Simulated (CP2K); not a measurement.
# HfTaN2 under changes of volume

One of the cells (11.189 Å³/atom); the others are scaled copies at fixed shape and fractional positions:

```
CELL_PARAMETERS angstrom
5.45134 0.00000 0.00000
4.52812 3.03533 0.00000
4.52812 1.37726 2.70488
ATOMIC_POSITIONS crystal
Ta 0.50000 0.50000 0.50000
Hf 0.00000 0.00000 0.00000
N 0.74970 0.74970 0.74970
N 0.25030 0.25030 0.25030
```

The cell comes from a database or a generator and needn't be the stable form of this composition.

- Program: CP2K 2026.2
- Functional: PBEsol
- Potentials or basis: POTENTIAL_UZH Ta GTH-PBE-q13, Hf GTH-PBE-q12, N GTH-PBE-q5; TZVP-MOLOPT-PBE-GTH basis
- Density cutoff: 6123 eV
- k mesh: 10 × 10 × 10
- Occupations: fermi-dirac, width 0.05 eV
- Spin: no spin polarisation

| volume (Å³/atom) | energy over the lowest point (meV/atom) | pressure (GPa) | largest force (eV/Å) |
| --- | --- | --- | --- |
| 10.518 | 7.76 | 9.3 | 0.243 |
| 10.742 | 0.00 | 2.0 | 0.222 |
| 10.965 | ? | ? | ? |
| 11.189 | 12.14 | -10.2 | 0.182 |
| 11.413 | 30.15 | -15.4 | 0.163 |
| 11.637 | 55.05 | -20.1 | 0.146 |
| 11.861 | 86.10 | -24.3 | 0.128 |

Q: What does the run at 10.965 Å³/atom give?

A: Energy over the lowest point 1.79 meV/atom; pressure -4.4 GPa; largest force 0.202 eV/Å.

Worked out: A Birch-Murnaghan fit of order 3 (a polynomial in V^(-2/3)) to the other rows has its minimum at 10.81 Å³/atom with B0 = V·E''(V) = 319 GPa and B' = 4.3 at fixed shape and positions, which overstates the stiffness. It gives 1.79 meV/atom at 10.965 Å³/atom, against the run's 1.79, and -dE/dV = -4.4 GPa, against -4.4.

Energies are extrapolated to zero smearing.

Caveats: the potentials were made for another functional, which shifts forces and pressure; the basis of atomic orbitals isn't converged, which shifts pressures, moduli and gaps.

Timing: 7 timed runs behind this (PBEsol single point; inputs of 4 atoms) took 2.6 to 3.2 min of wall time each (median 2.9 min), on 3 MPI ranks of Arm Neoverse V1. Launch command: `OMP_NUM_THREADS=1 mpirun -n 3 cp2k.psmp -i hftan2_eos.inp -o hftan2_eos.out`. The hosts were shared with other jobs.
